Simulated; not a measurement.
# H₂MoO₃S: one molecule under many settings

Aim: run H₂MoO₃S under a spread of inputs, and see what each costs and gives.

Program: an electronic-structure code, Gaussian basis. Level of theory: the settings change from run to run. These are calculated values, not measurements.

### Step 1. The molecule

The structure was relaxed beforehand with PBE0-D4 in a triple-zeta def2 set. Mo takes a core potential in def2 sets; no spin-orbit term is included.

SMILES `[O]=[Mo]([OH])([OH])=[S]`, 7 atoms, charge 0, spin multiplicity 1.

Atoms are counted from 1 here; the program's logs count them from 0.

Bond lengths: O1–Mo2 1.669 Å, Mo2–O3 1.866 Å, Mo2–O4 1.866 Å, Mo2–S5 2.112 Å, O3–H6 0.961 Å, O4–H7 0.961 Å. Angles: O1–Mo2–O3 109.7°, O1–Mo2–O4 109.7°, O1–Mo2–S5 109.2°, O3–Mo2–O4 110.2°, O3–Mo2–S5 109.0°, O4–Mo2–S5 109.0°, Mo2–O3–H6 122.1°, Mo2–O4–H7 122.1°.

As a file:

```mol
H2MoO3S
  3D, bonds by distance, orders not assigned

  7  6  0  0  0  0  0  0  0  0999 V2000
   -1.3672   -1.1021    0.1247 O   0  0
   -0.2826    0.1663    0.1127 Mo  0  0
    1.1376   -0.2084    1.2634 O   0  0
    0.3482    0.4392   -1.6220 O   0  0
   -1.2558    1.9206    0.7726 S   0  0
    1.2816   -1.0857    1.6292 H   0  0
    0.1993   -0.1979   -2.3264 H   0  0
  1  2  8  0
  2  3  8  0
  2  4  8  0
  2  5  8  0
  3  6  8  0
  4  7  8  0
M  END
```

### Step 2. r2SCANh/def2-mTZVPP

This run has charge -1, multiplicity 2, restricted open-shell orbitals, a point charge of 0.50 e beside it, D3(BJ) with three-body dispersion, high accuracy.

Contents of in.yaml:

```yaml
crystal:
  periodic: [false, false, false]
  atoms:
    - {symbol: O, position_ang: [-1.367204, -1.102141, 0.124714]}
    - {symbol: Mo, position_ang: [-0.282566, 0.166253, 0.112672]}
    - {symbol: O, position_ang: [1.137619, -0.208364, 1.263446]}
    - {symbol: O, position_ang: [0.348232, 0.439227, -1.622009]}
    - {symbol: S, position_ang: [-1.255759, 1.920573, 0.772644]}
    - {symbol: H, position_ang: [1.281572, -1.085691, 1.629234]}
    - {symbol: H, position_ang: [0.199308, -0.197858, -2.326401]}
basis:
  gaussian: {orbitals: def2-mTZVPP, point_charges: [{charge: 0.50, position_ang: [4.743, -0.394, -0.901]}]}
total_charge: -1
magnetization: {spin_polarized: false, initial_magnetization: 1}
hamiltonian: {xc: {name: r2SCANh}, dispersion: d3bjatm}
accuracy: high
output: {forces: true}
```

Launch:

```bash
$ dft run in.yaml --threads 4 --pin off --events-out ev --progress --plain --max-ram 10444MiB
```

What it wrote (excerpt; [...] marks lines left out):

```text
Functional definition: r2SCANh
  name "r2SCANh"
  cite "Bursch, Neugebauer, Ehlert & Grimme, J. Chem. Phys. 156, 134105 (2022) doi:10.1063/5.0086040"
  cite "Furness, Kaplan, Ning, Perdew & Sun, J. Phys. Chem. Lett. 11, 8208 (2020) doi:10.1021/acs.jpclett.0c02405"
  cite "Furness, Kaplan, Ning, Perdew & Sun, J. Phys. Chem. Lett. 11, 9248 (2020) doi:10.1021/acs.jpclett.0c03077"
  parent r2scan
[...]
2782 factors; integrals over basis functions are off by at most 6.2e-9 eV
[...]
mean field -18870.25890531 eV, -693.4692240492 hartree, gradient 8.9e-8 eV, S^2 0.750000; 9 other end points of the search recorded, 0 dependent functions left out
[...]
reference -18870.25891779 eV, -693.4692245079 hartree; 29, 28 occupied and 113, 114 virtual orbitals, 2782 factors
Total energy: -18870.31512826 eV, -693.4712902044 hartree
Atom 0 at    -1.367204    -1.102141     0.124714 Å, force    -3.168827    -3.086874     0.209890 eV/Å
Atom 1 at    -0.282566     0.166253     0.112672 Å, force     1.689170     0.264980    -0.534307 eV/Å
Atom 2 at     1.137619    -0.208364     1.263446 Å, force     2.381064    -0.261512     1.644893 eV/Å
Atom 3 at     0.348232     0.439227    -1.622009 Å, force     1.188094     0.678919    -2.416537 eV/Å
Atom 4 at    -1.255759     1.920573     0.772644 Å, force    -1.551105     2.514246     0.994173 eV/Å
Atom 5 at     1.281572    -1.085691     1.629234 Å, force    -0.222176    -0.044664    -0.202127 eV/Å
Atom 6 at     0.199308    -0.197858    -2.326401 Å, force    -0.085356    -0.133797     0.243348 eV/Å
Dipole moment:     0.475851    -0.765607    -0.321478 e Å
```

It took 1.7 min on 4 threads of Arm Neoverse V2, shared host; peak memory 1.2 GiB.

Largest force 4.429 eV/Å.

### Step 3. wB97M-V/def2-mTZVPP

Set apart from the defaults: multiplicity 3, a point charge of -1.00 e beside it, the search for lower states set to light.

Edit in.yaml of step 2 so:

```diff
@@ -11,7 +11,5 @@
 basis:
-  gaussian: {orbitals: def2-mTZVPP, point_charges: [{charge: 0.50, position_ang: [4.743, -0.394, -0.901]}]}
-total_charge: -1
-magnetization: {spin_polarized: false, initial_magnetization: 1}
-hamiltonian: {xc: {name: r2SCANh}, dispersion: d3bjatm}
-accuracy: high
-output: {forces: true}
+  gaussian: {orbitals: def2-mTZVPP, point_charges: [{charge: -1.00, position_ang: [5.417, 0.941, -0.939]}]}
+magnetization: {spin_polarized: true, initial_magnetization: 2}
+hamiltonian: {xc: {name: wB97M-V}}
+scf: {lower_state_search: light}
```

Launched as before.

What it wrote (excerpt; [...] marks lines left out):

```text
Functional definition: wB97M-V
  name "wB97M-V"
  cite "Mardirossian & Head-Gordon, J. Chem. Phys. 144, 214110 (2016) doi:10.1063/1.4952647"
  cite "Becke, J. Chem. Phys. 107, 8554 (1997) doi:10.1063/1.475007"
  cite "Vydrov & Van Voorhis, J. Chem. Phys. 133, 244103 (2010) doi:10.1063/1.3521275"
  # Of w^i u^j: cxij and so on, Table III.
[...]
  gx(w, u) = 1 - cx + cx01*u + cx10*w
  gss(w, u) = css00 + css04*u^4 + css10*w + css20*w^2 + css43*w^4*u^3
  gos(w, u) = cos00 + cos10*w + (cos20 + cos21*u)*w^2 + (cos60 + cos61*u)*w^6
[...]
      + integral(e_c_pw_mod_opposite_spin*gos(b97_w_opposite, b97_u_opposite)) + vv10(b, c)
1142 factors; their error is unknown
362 factors; integrals over basis functions are off by at most 1.2e-5 eV
[...]
mean field -18863.87854409 eV, -693.2347500992 hartree, gradient 5.2e-6 eV, S^2 2.010372; 6 other end points of the search recorded, 0 dependent functions left out
reference -18863.87862580 eV, -693.2347531021 hartree; 29, 27 occupied and 113, 115 virtual orbitals, 1142 factors
Total energy: -18863.87862580 eV, -693.2347531021 hartree
```

It took 45 s on 4 threads of Arm Neoverse V2, shared host; peak memory 0.93 GiB.

⟨S²⟩ 2.010.

### Step 4. HF/STO-3G

This run has atoms shaken by 0.03 Å.

Contents of in.yaml:

```yaml
crystal:
  periodic: [false, false, false]
  atoms:
    - {symbol: O, position_ang: [-1.366204, -1.095884, 0.124591]}
    - {symbol: Mo, position_ang: [-0.288770, 0.141056, 0.112680]}
    - {symbol: O, position_ang: [1.163095, -0.175488, 1.291373]}
    - {symbol: O, position_ang: [0.356113, 0.459533, -1.596531]}
    - {symbol: S, position_ang: [-1.253873, 1.948241, 0.830241]}
    - {symbol: H, position_ang: [1.330642, -1.065165, 1.605831]}
    - {symbol: H, position_ang: [0.227665, -0.161826, -2.306962]}
basis:
  gaussian: {orbitals: STO-3G}
hamiltonian: {xc: {name: HF}}
output: {forces: true}
```

The command is unchanged.

What it wrote (excerpt; [...] marks lines left out):

```text
Functional definition: HF
  name "HF"
  cite "Fock, Z. Phys. 61, 126 (1930) doi:10.1007/BF01340294"
  parent pbe
[...]
679 factors; integrals over basis functions are off by at most 3.3e-4 eV
[...]
mean field -123864.86751985 eV, -4551.9499227317 hartree, gradient 2.2e-5 eV, S^2 0.000000; 0 other end points of the search recorded, 0 dependent functions left out
[...]
reference -123864.86751985 eV, -4551.9499227317 hartree; 42, 42 occupied and 11, 11 virtual orbitals, 679 factors
Total energy: -123864.86751985 eV, -4551.9499227317 hartree
Atom 0 at    -1.366204    -1.095884     0.124591 Å, force     2.121839     2.331935    -0.006265 eV/Å
Atom 1 at    -0.288770     0.141056     0.112680 Å, force    -1.639312     2.148041     1.923443 eV/Å
Atom 2 at     1.163095    -0.175488     1.291373 Å, force    -2.164137     2.139322    -2.368696 eV/Å
Atom 3 at     0.356113     0.459533    -1.596531 Å, force    -0.143944     1.090853     3.248156 eV/Å
Atom 4 at    -1.253873     1.948241     0.830241 Å, force     2.217344    -4.521205    -1.824756 eV/Å
Atom 5 at     1.330642    -1.065165     1.605831 Å, force     0.043524    -1.733875     0.460798 eV/Å
Atom 6 at     0.227665    -0.161826    -2.306962 Å, force    -0.435314    -1.455071    -1.432680 eV/Å
Dipole moment:     0.218334    -0.615861    -0.273375 e Å
```

Run time: 0.6 s. Hardware: 4 threads of Arm Neoverse V2, shared host.

Largest force 5.356 eV/Å, dipole 3.40 D.

### Step 5. BHLYP/def2-TZVP

Options: multiplicity 3, atoms shaken by 0.03 Å.

Contents of in.yaml:

```yaml
crystal:
  periodic: [false, false, false]
  atoms:
    - {symbol: O, position_ang: [-1.396448, -1.101624, 0.137831]}
    - {symbol: Mo, position_ang: [-0.313272, 0.196195, 0.105033]}
    - {symbol: O, position_ang: [1.174482, -0.215340, 1.254219]}
    - {symbol: O, position_ang: [0.322556, 0.489319, -1.648726]}
    - {symbol: S, position_ang: [-1.250952, 1.870994, 0.713559]}
    - {symbol: H, position_ang: [1.276631, -1.093954, 1.580014]}
    - {symbol: H, position_ang: [0.218235, -0.174683, -2.315534]}
basis:
  gaussian: {orbitals: def2-TZVP}
magnetization: {spin_polarized: true, initial_magnetization: 2}
hamiltonian: {xc: {name: BHLYP}}
output: {forces: true}
```

The command is unchanged.

What it wrote (excerpt; [...] marks lines left out):

```text
Functional definition: BHLYP
  name "BHLYP"
  cite "Becke, J. Chem. Phys. 98, 1372 (1993) doi:10.1063/1.464304"
  cite "Becke, Phys. Rev. A 38, 3098 (1988) doi:10.1103/PhysRevA.38.3098"
  cite "Lee, Yang & Parr, Phys. Rev. B 37, 785 (1988) doi:10.1103/PhysRevB.37.785"
[...]
1342 factors; their error is unknown
[...]
mean field -18862.35006488 eV, -693.1785795242 hartree, gradient 1.2e-7 eV, S^2 2.052731; 6 other end points of the search recorded, 0 dependent functions left out
[...]
reference -18862.35024589 eV, -693.1785861764 hartree; 29, 27 occupied and 153, 155 virtual orbitals, 1342 factors
Total energy: -18862.35024589 eV, -693.1785861764 hartree
Atom 0 at    -1.396448    -1.101624     0.137831 Å, force    -1.442935    -0.335718     0.601753 eV/Å
Atom 1 at    -0.313272     0.196195     0.105033 Å, force     6.212611    -6.646589    -3.017317 eV/Å
Atom 2 at     1.174482    -0.215340     1.254219 Å, force    -0.844436     0.931493    -0.512694 eV/Å
Atom 3 at     0.322556     0.489319    -1.648726 Å, force     0.139011     0.537056     0.569770 eV/Å
Atom 4 at    -1.250952     1.870994     0.713559 Å, force    -4.144446     6.320003     2.495778 eV/Å
Atom 5 at     1.276631    -1.093954     1.580014 Å, force     0.156649    -0.557649     0.092674 eV/Å
Atom 6 at     0.218235    -0.174683    -2.315534 Å, force    -0.076454    -0.248596    -0.229964 eV/Å
Dipole moment:     0.040139    -0.183684    -0.103107 e Å
```

It took 29 s on 4 threads of Arm Neoverse V2, shared host; peak memory 0.85 GiB.

Largest force 9.585 eV/Å, dipole 1.03 D, ⟨S²⟩ 2.053.

### Step 6. wB97/def2-mTZVP

Set apart from the defaults: charge -1, multiplicity 2, restricted open-shell orbitals, high accuracy.

Contents of in.yaml:

```yaml
crystal:
  periodic: [false, false, false]
  atoms:
    - {symbol: O, position_ang: [-1.367204, -1.102141, 0.124714]}
    - {symbol: Mo, position_ang: [-0.282566, 0.166253, 0.112672]}
    - {symbol: O, position_ang: [1.137619, -0.208364, 1.263446]}
    - {symbol: O, position_ang: [0.348232, 0.439227, -1.622009]}
    - {symbol: S, position_ang: [-1.255759, 1.920573, 0.772644]}
    - {symbol: H, position_ang: [1.281572, -1.085691, 1.629234]}
    - {symbol: H, position_ang: [0.199308, -0.197858, -2.326401]}
basis:
  gaussian: {orbitals: def2-mTZVP}
total_charge: -1
magnetization: {spin_polarized: false, initial_magnetization: 1}
hamiltonian: {xc: {name: wB97}}
accuracy: high
output: {forces: true}
```

Launched as before.

What it wrote (excerpt; [...] marks lines left out):

```text
Functional definition: wB97
  name "wB97"
  cite "Chai & Head-Gordon, J. Chem. Phys. 128, 084106 (2008) doi:10.1063/1.2834918"
  cite "Becke, J. Chem. Phys. 107, 8554 (1997) doi:10.1063/1.475007"
[...]
  # The coefficients of nought are those of the uniform gas.
[...]
      + integral(e_c_pw_opposite_spin*poly(b97_u_opposite, 1, cos1, cos2, cos3, cos4))
2567 factors; integrals over basis functions are off by at most 6.8e-9 eV
727 factors; integrals over basis functions are off by at most 1.5e-9 eV
[...]
mean field -18870.22094750 eV, -693.4678291255 hartree, gradient 5.8e-8 eV, S^2 0.750000; 6 other end points of the search recorded, 0 dependent functions left out
[...]
reference -18870.22094582 eV, -693.4678290638 hartree; 29, 28 occupied and 104, 105 virtual orbitals, 2567 factors
Total energy: -18870.22094582 eV, -693.4678290638 hartree
Atom 0 at    -1.367204    -1.102141     0.124714 Å, force    -2.594007    -2.427855     0.165191 eV/Å
Atom 1 at    -0.282566     0.166253     0.112672 Å, force     1.151622    -0.443030    -0.415285 eV/Å
Atom 2 at     1.137619    -0.208364     1.263446 Å, force     2.089420    -0.086060     1.583983 eV/Å
Atom 3 at     0.348232     0.439227    -1.622009 Å, force     1.032373     0.781836    -2.281444 eV/Å
Atom 4 at    -1.255759     1.920573     0.772644 Å, force    -1.528204     2.504285     0.980140 eV/Å
Atom 5 at     1.281572    -1.085691     1.629234 Å, force    -0.126310    -0.122879    -0.202087 eV/Å
Atom 6 at     0.199308    -0.197858    -2.326401 Å, force    -0.024894    -0.206298     0.169502 eV/Å
Dipole moment:     0.651700    -0.863930    -0.372223 e Å
```

Run time: 1.9 min. Hardware: 4 threads of Arm Neoverse V2, shared host; peak memory 1.4 GiB.

Largest force 3.557 eV/Å.

(Part 1 of 2 ends here.)
